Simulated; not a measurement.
# C4H12AlN: one molecule under many settings, part 2 of 2

Gaussian basis; the settings change from run to run. The steps go on from the part before.

## 7. revPBE0/cc-pVDZ

Options: atoms shaken by 0.03 Å, D3(BJ) with three-body dispersion, relativity set to none.

in.yaml reads:

```yaml
crystal:
  periodic: [false, false, false]
  atoms:
    - {symbol: C, position_ang: [-2.079852, -0.992217, -0.396011]}
    - {symbol: C, position_ang: [-1.474428, -0.225769, 0.798261]}
    - {symbol: Al, position_ang: [0.040543, 0.892204, 0.476948]}
    - {symbol: N, position_ang: [-0.041679, 2.640003, 0.746334]}
    - {symbol: C, position_ang: [1.830881, 0.254719, -0.184370]}
    - {symbol: C, position_ang: [1.775508, -1.137454, -0.774333]}
    - {symbol: H, position_ang: [-2.359048, -0.309819, -1.178019]}
    - {symbol: H, position_ang: [-2.881872, -1.625956, -0.164266]}
    - {symbol: H, position_ang: [-1.268181, -1.644547, -0.808349]}
    - {symbol: H, position_ang: [-1.178185, -0.958840, 1.600491]}
    - {symbol: H, position_ang: [-2.219221, 0.402648, 1.212172]}
    - {symbol: H, position_ang: [0.666591, 3.383798, 0.577565]}
    - {symbol: H, position_ang: [-0.895867, 3.110405, 1.071741]}
    - {symbol: H, position_ang: [2.466893, 0.322104, 0.609662]}
    - {symbol: H, position_ang: [2.251093, 0.916582, -0.949707]}
    - {symbol: H, position_ang: [2.794828, -1.555535, -1.006960]}
    - {symbol: H, position_ang: [1.168664, -1.268392, -1.679602]}
    - {symbol: H, position_ang: [1.455242, -1.978511, -0.015915]}
basis:
  gaussian: {orbitals: cc-pVDZ}
hamiltonian: {xc: {name: revPBE0}, dispersion: d3bjatm, pseudopotentials: {relativity: none}}
output: {forces: true}
```

Run with:

```console
$ dft run in.yaml --threads 4 --pin off --events-out ev --progress --plain --max-ram 11315MiB
```

The program printed:

```text
Functional definition: revPBE0
  name "revPBE0"
  cite "Zhang & Yang, Phys. Rev. Lett. 80, 890 (1998) doi:10.1103/PhysRevLett.80.890"
  cite "Adamo & Barone, J. Chem. Phys. 110, 6158 (1999) doi:10.1063/1.478522"
  cite "Perdew, Burke & Ernzerhof, Phys. Rev. Lett. 77, 3865 (1996) doi:10.1103/PhysRevLett.77.3865"
  parameter a = 0.25
  parameter kappa = 1.245
  parameter beta = 0.06672455060314922
  exchange = (1 - a)*pbe_x(kappa = kappa, mu = beta*pi^2/3) + a*exact_x
  correlation = pbe_c(beta = beta)
1355 factors; integrals over basis functions are off by at most 1.3e-3 eV
mean field evaluation 1: about -12411.8762 eV, gradient 8.2e1 eV
mean field evaluation 2: about -12401.0068 eV, gradient 1.0e2 eV
mean field evaluation 4: about -12427.4665 eV, gradient 5.1e0 eV
mean field evaluation 8: about -12427.8522 eV, gradient 2.4e-1 eV
mean field evaluation 16: about -12427.8524 eV, gradient 9.9e-5 eV
mean field -12427.85237991 eV, -456.7151510608 hartree, gradient 1.2e-5 eV, S^2 0.000000; 0 other end points of the search recorded, 0 dependent functions left out
the calculation of the forces begins
reference -12427.85242338 eV, -456.7151526582 hartree; 28, 28 occupied and 120, 120 virtual orbitals, 1355 factors
Total energy: -12428.62747258 eV, -456.7436351909 hartree
Atom 0 at    -2.079852    -0.992217    -0.396011 Å, force     3.059867     0.287576    -0.039785 eV/Å
Atom 1 at    -1.474428    -0.225769     0.798261 Å, force     0.146240    -1.757748    -0.014180 eV/Å
Atom 2 at     0.040543     0.892204     0.476948 Å, force     1.541783     0.012029    -0.795785 eV/Å
Atom 3 at    -0.041679     2.640003     0.746334 Å, force    -0.133327     1.810700     0.232589 eV/Å
Atom 4 at     1.830881     0.254719    -0.184370 Å, force    -2.863774    -0.065488    -2.517732 eV/Å
Atom 5 at     1.775508    -1.137454    -0.774333 Å, force     0.929184    -2.784943     1.423383 eV/Å
Atom 6 at    -2.359048    -0.309819    -1.178019 Å, force    -0.390413     0.513116    -0.730160 eV/Å
Atom 7 at    -2.881872    -1.625956    -0.164266 Å, force    -1.664267    -1.052112     0.621949 eV/Å
Atom 8 at    -1.268181    -1.644547    -0.808349 Å, force    -0.534569     0.221161    -0.045186 eV/Å
Atom 9 at    -1.178185    -0.958840     1.600491 Å, force    -0.257358     0.396231    -0.365896 eV/Å
Atom 10 at    -2.219221     0.402648     1.212172 Å, force    -1.268502     0.910723     0.922523 eV/Å
Atom 11 at     0.666591     3.383798     0.577565 Å, force    -0.616997    -0.976151     0.131473 eV/Å
Atom 12 at    -0.895867     3.110405     1.071741 Å, force     0.385824    -0.210346    -0.118255 eV/Å
Atom 13 at     2.466893     0.322104     0.609662 Å, force     2.323877    -0.022027     2.744525 eV/Å
Atom 14 at     2.251093     0.916582    -0.949707 Å, force    -0.056124     0.430164    -0.131402 eV/Å
Atom 15 at     2.794828    -1.555535    -1.006960 Å, force    -0.384231     0.524249    -0.260183 eV/Å
Atom 16 at     1.168664    -1.268392    -1.679602 Å, force    -0.159730     0.194848     0.012308 eV/Å
Atom 17 at     1.455242    -1.978511    -0.015915 Å, force    -0.057482     1.568016    -1.070188 eV/Å
Dipole moment:    -0.098315     0.191337     0.084407 e Å
```

It took 1.6 s on 4 threads of Intel Xeon 6975P-C, shared host.

Largest force 3.814 eV/Å, dipole 1.11 D.

## 8. r2SCANh/def2-mTZVP

This run has unrestricted orbitals.

in.yaml reads:

```yaml
crystal:
  periodic: [false, false, false]
  atoms:
    - {symbol: C, position_ang: [-2.023924, -1.006343, -0.404997]}
    - {symbol: C, position_ang: [-1.494781, -0.236704, 0.809887]}
    - {symbol: Al, position_ang: [0.070600, 0.897266, 0.455041]}
    - {symbol: N, position_ang: [-0.073829, 2.643183, 0.743883]}
    - {symbol: C, position_ang: [1.801367, 0.222743, -0.187169]}
    - {symbol: C, position_ang: [1.811539, -1.201813, -0.743004]}
    - {symbol: H, position_ang: [-2.345686, -0.331943, -1.204350]}
    - {symbol: H, position_ang: [-2.884433, -1.634655, -0.153892]}
    - {symbol: H, position_ang: [-1.261592, -1.664133, -0.831416]}
    - {symbol: H, position_ang: [-1.232322, -0.950796, 1.601779]}
    - {symbol: H, position_ang: [-2.293336, 0.383212, 1.234494]}
    - {symbol: H, position_ang: [0.656152, 3.320423, 0.592217]}
    - {symbol: H, position_ang: [-0.898548, 3.102145, 1.095544]}
    - {symbol: H, position_ang: [2.505328, 0.294094, 0.653668]}
    - {symbol: H, position_ang: [2.194828, 0.922253, -0.935279]}
    - {symbol: H, position_ang: [2.817723, -1.534120, -1.017562]}
    - {symbol: H, position_ang: [1.190504, -1.290412, -1.638863]}
    - {symbol: H, position_ang: [1.422611, -1.923103, -0.018181]}
basis:
  gaussian: {orbitals: def2-mTZVP}
magnetization: {spin_polarized: true, initial_magnetization: 0}
hamiltonian: {xc: {name: r2SCANh}}
```

Same command.

The program printed:

```text
Functional definition: r2SCANh
  name "r2SCANh"
  cite "Bursch, Neugebauer, Ehlert & Grimme, J. Chem. Phys. 156, 134105 (2022) doi:10.1063/5.0086040"
  cite "Furness, Kaplan, Ning, Perdew & Sun, J. Phys. Chem. Lett. 11, 8208 (2020) doi:10.1021/acs.jpclett.0c02405"
  cite "Furness, Kaplan, Ning, Perdew & Sun, J. Phys. Chem. Lett. 11, 9248 (2020) doi:10.1021/acs.jpclett.0c03077"
  parent r2scan
  parameter a = 0.1
  parameter k0 = 0.174
  parameter k1 = 0.065
  parameter a1 = 4.9479
  exchange = (1 - a)*r2scan_x(k0 = k0, k1 = k1, a1 = a1) + a*exact_x
  correlation = r2scan_c
1633 factors; their error is unknown
mean field evaluation 1: about -12405.2517 eV, gradient 7.4e1 eV
mean field evaluation 2: about -12381.6513 eV, gradient 9.6e1 eV
mean field evaluation 4: about -12428.8236 eV, gradient 7.8e0 eV
mean field evaluation 8: about -12429.0943 eV, gradient 6.1e-2 eV
mean field evaluation 16: about -12429.0223 eV, gradient 7.6e-4 eV
mean field -12429.02225063 eV, -456.7581430168 hartree, gradient 5.6e-5 eV, S^2 0.000000; 0 other end points of the search recorded, 0 dependent functions left out
reference -12429.02226733 eV, -456.7581436305 hartree; 28, 28 occupied and 125, 125 virtual orbitals, 1633 factors
Total energy: -12429.02226733 eV, -456.7581436305 hartree
```

Run time: 3.5 s. Hardware: 4 threads of Intel Xeon 6975P-C, shared host.

⟨S²⟩ 0.000.

## 9. wB97/def2-SVP

This run has unrestricted orbitals, relativity set to none.

Edit in.yaml of step 8 so:

```diff
@@ -22,4 +22,4 @@
 basis:
-  gaussian: {orbitals: def2-mTZVP}
+  gaussian: {orbitals: def2-SVP}
 magnetization: {spin_polarized: true, initial_magnetization: 0}
-hamiltonian: {xc: {name: r2SCANh}}
+hamiltonian: {xc: {name: wB97}, pseudopotentials: {relativity: none}}
```

Launched as before.

The program printed:

```text
Functional definition: wB97
  name "wB97"
  cite "Chai & Head-Gordon, J. Chem. Phys. 128, 084106 (2008) doi:10.1063/1.2834918"
  cite "Becke, J. Chem. Phys. 107, 8554 (1997) doi:10.1063/1.475007"
  parameter omega = 0.4/bohr
  parameter cx1 = 1.13116
  parameter cx2 = -2.74915
  parameter cx3 = 12.0900
  parameter cx4 = -5.71642
  parameter css1 = -2.55352
  parameter css2 = 11.8926
  parameter css3 = -26.9452
  parameter css4 = 17.0927
  parameter cos1 = 3.99051
  parameter cos2 = -17.0066
  parameter cos3 = 1.07292
  parameter cos4 = 8.88211
  # The coefficients of nought are those of the uniform gas.
  exchange = spin_sum(e_x_unif_sr(omega)*poly(b97_u_x, 1, cx1, cx2, cx3, cx4)) + exact_x_lr(omega)
  correlation = spin_sum(e_c_pw_same_spin*poly(b97_u_same, 1, css1, css2, css3, css4))
      + integral(e_c_pw_opposite_spin*poly(b97_u_opposite, 1, cos1, cos2, cos3, cos4))
1693 factors; their error is unknown
567 factors; integrals over basis functions are off by at most 1.7e-5 eV
mean field evaluation 1: about -12417.2065 eV, gradient 4.0e1 eV
mean field evaluation 2: about -12420.1713 eV, gradient 3.2e1 eV
mean field evaluation 4: about -12424.5329 eV, gradient 1.4e0 eV
mean field evaluation 8: about -12424.4653 eV, gradient 2.2e-1 eV
mean field evaluation 16: about -12424.4655 eV, gradient 3.8e-5 eV
mean field -12424.46546552 eV, -456.5906842528 hartree, gradient 3.8e-5 eV, S^2 0.000000; 0 other end points of the search recorded, 0 dependent functions left out
reference -12424.46545354 eV, -456.5906838123 hartree; 28, 28 occupied and 120, 120 virtual orbitals, 1693 factors
Total energy: -12424.46545354 eV, -456.5906838123 hartree
```

Run time: 4.4 s. Hardware: 4 threads of Intel Xeon 6975P-C, shared host.

⟨S²⟩ 0.000.

## 10. PBE-QIDH/pcseg-2

Edit in.yaml of step 9 so:

```diff
@@ -22,4 +22,4 @@
 basis:
-  gaussian: {orbitals: def2-SVP}
-magnetization: {spin_polarized: true, initial_magnetization: 0}
-hamiltonian: {xc: {name: wB97}, pseudopotentials: {relativity: none}}
+  gaussian: {orbitals: pcseg-2}
+hamiltonian: {xc: {name: PBE-QIDH}}
+output: {forces: true}
```

The command is unchanged.

The program printed:

```text
Functional definition: PBE-QIDH
  name "PBE-QIDH"
  cite "Brémond, Sancho-García, Pérez-Jiménez & Adamo, J. Chem. Phys. 141, 031101 (2014) doi:10.1063/1.4890314"
  cite "Perdew, Burke & Ernzerhof, Phys. Rev. Lett. 77, 3865 (1996) doi:10.1103/PhysRevLett.77.3865"
  parameter a = 3^(-1/3)
  parameter c = 1/3
  exchange = (1 - a)*pbe_x + a*exact_x
  correlation = (1 - c)*pbe_c + c*(mp2_os + mp2_ss)
2045 factors; integrals over basis functions are off by at most 8.5e-4 eV
mean field evaluation 1: about -12400.1117 eV, gradient 7.0e1 eV
mean field evaluation 2: about -12400.3268 eV, gradient 7.0e1 eV
mean field evaluation 4: about -12410.7882 eV, gradient 4.6e0 eV
mean field evaluation 8: about -12410.8537 eV, gradient 3.4e-1 eV
mean field evaluation 16: about -12410.8540 eV, gradient 1.2e-4 eV
mean field -12410.85404688 eV, -456.0904738439 hartree, gradient 3.0e-6 eV, S^2 0.000000; 0 other end points of the search recorded, 0 dependent functions left out
10 core orbitals not correlated: weight in the atoms' cores, before any rotation towards them, 1.000 or more for the frozen orbitals, at most 0.000 for the correlated occupied ones
reference -12410.85406762 eV, -456.0904746061 hartree; 18, 18 occupied and 324, 324 virtual orbitals, 2045 factors
second order -30.44938247 eV of doubles, -0.00000000 eV of singles
the calculation of the forces begins
Total energy: -12421.00386178 eV, -456.4634726616 hartree
Atom 0 at    -2.023924    -1.006343    -0.404997 Å, force    -0.058546    -0.070948    -0.087662 eV/Å
Atom 1 at    -1.494781    -0.236704     0.809887 Å, force    -0.044304    -0.017557     0.108358 eV/Å
Atom 2 at     0.070600     0.897266     0.455041 Å, force    -0.007355     0.028039    -0.008708 eV/Å
Atom 3 at    -0.073829     2.643183     0.743883 Å, force    -0.011035     0.136176     0.029150 eV/Å
Atom 4 at     1.801367     0.222743    -0.187169 Å, force     0.104465     0.063745     0.011340 eV/Å
Atom 5 at     1.811539    -1.201813    -0.743004 Å, force     0.017802    -0.120315    -0.050318 eV/Å
Atom 6 at    -2.345686    -0.331943    -1.204350 Å, force     0.062524    -0.128239     0.162056 eV/Å
Atom 7 at    -2.884433    -1.634655    -0.153892 Å, force     0.177378     0.132593    -0.049671 eV/Å
Atom 8 at    -1.261592    -1.664133    -0.831416 Å, force    -0.144346     0.131792     0.090434 eV/Å
Atom 9 at    -1.232322    -0.950796     1.601779 Å, force    -0.058151     0.119857    -0.147760 eV/Å
Atom 10 at    -2.293336     0.383212     1.234494 Å, force     0.135532    -0.120780    -0.084814 eV/Å
Atom 11 at     0.656152     3.320423     0.592217 Å, force    -0.192393    -0.148577     0.045396 eV/Å
Atom 12 at    -0.898548     3.102145     1.095544 Å, force     0.212286    -0.090626    -0.087020 eV/Å
Atom 13 at     2.505328     0.294094     0.653668 Å, force    -0.120222    -0.023745    -0.156689 eV/Å
Atom 14 at     2.194828     0.922253    -0.935279 Å, force    -0.066154    -0.138067     0.129437 eV/Å
Atom 15 at     2.817723    -1.534120    -1.017562 Å, force    -0.205792     0.072668     0.057116 eV/Å
Atom 16 at     1.190504    -1.290412    -1.638863 Å, force     0.123335     0.024697     0.177203 eV/Å
Atom 17 at     1.422611    -1.923103    -0.018181 Å, force     0.074975     0.149286    -0.137849 eV/Å
Dipole moment:     0.000374     0.128992     0.044083 e Å
```

Wall time 17 s (4 threads of Intel Xeon 6975P-C, shared host); peak memory 1.3 GiB.

Largest force 0.247 eV/Å, dipole 0.65 D.

## 11. The runs in one table

```tsv
level	charge	multiplicity	geometry	functions	energy (eV)	time
B2GP-PLYP/def2-TZVPD	0	1	scaled	336	-12431.874	24 s
r2SCAN50/pcseg-2	1	2	relaxed	352	-12420.233	16 s
RPA/x2c-TZVPPall	-1	2	relaxed	365	-12426.411	30 s
r2SCAN50/aug-pcseg-2	-1	2	relaxed	556	-12429.014	5.8 min
BHLYP/ANO-RCC-VTZP	0	3	shaken	352	-12439.862	45 s
revPBE0/cc-pVDZ	0	1	shaken	148	-12428.627	1.6 s
r2SCANh/def2-mTZVP	0	1	relaxed	153	-12429.022	3.5 s
wB97/def2-SVP	0	1	relaxed	148	-12424.465	4.4 s
PBE-QIDH/pcseg-2	0	1	relaxed	352	-12421.004	17 s
```

## 12. Results

What follows sums up all 2 parts.

```
                                         quantity                          value
                                             runs                              9
                                         quickest         revPBE0/cc-pVDZ, 1.6 s
                                          slowest  r2SCAN50/aug-pcseg-2, 5.8 min
spread of total energies, same state and geometry                         8.0 eV
```

What this shows: Run time spans a factor of 223, from revPBE0/cc-pVDZ to r2SCAN50/aug-pcseg-2. The jobs differ in tasks and options as well as level. The totals spread over 8 eV; they can't be compared across methods or bases. At the PBE0-D4/def2-TZVP geometry and in the same state, the sound runs without point charges leave forces up to 0.25 eV/Å (PBE-QIDH/pcseg-2), against 3.8 eV/Å where the atoms were moved.
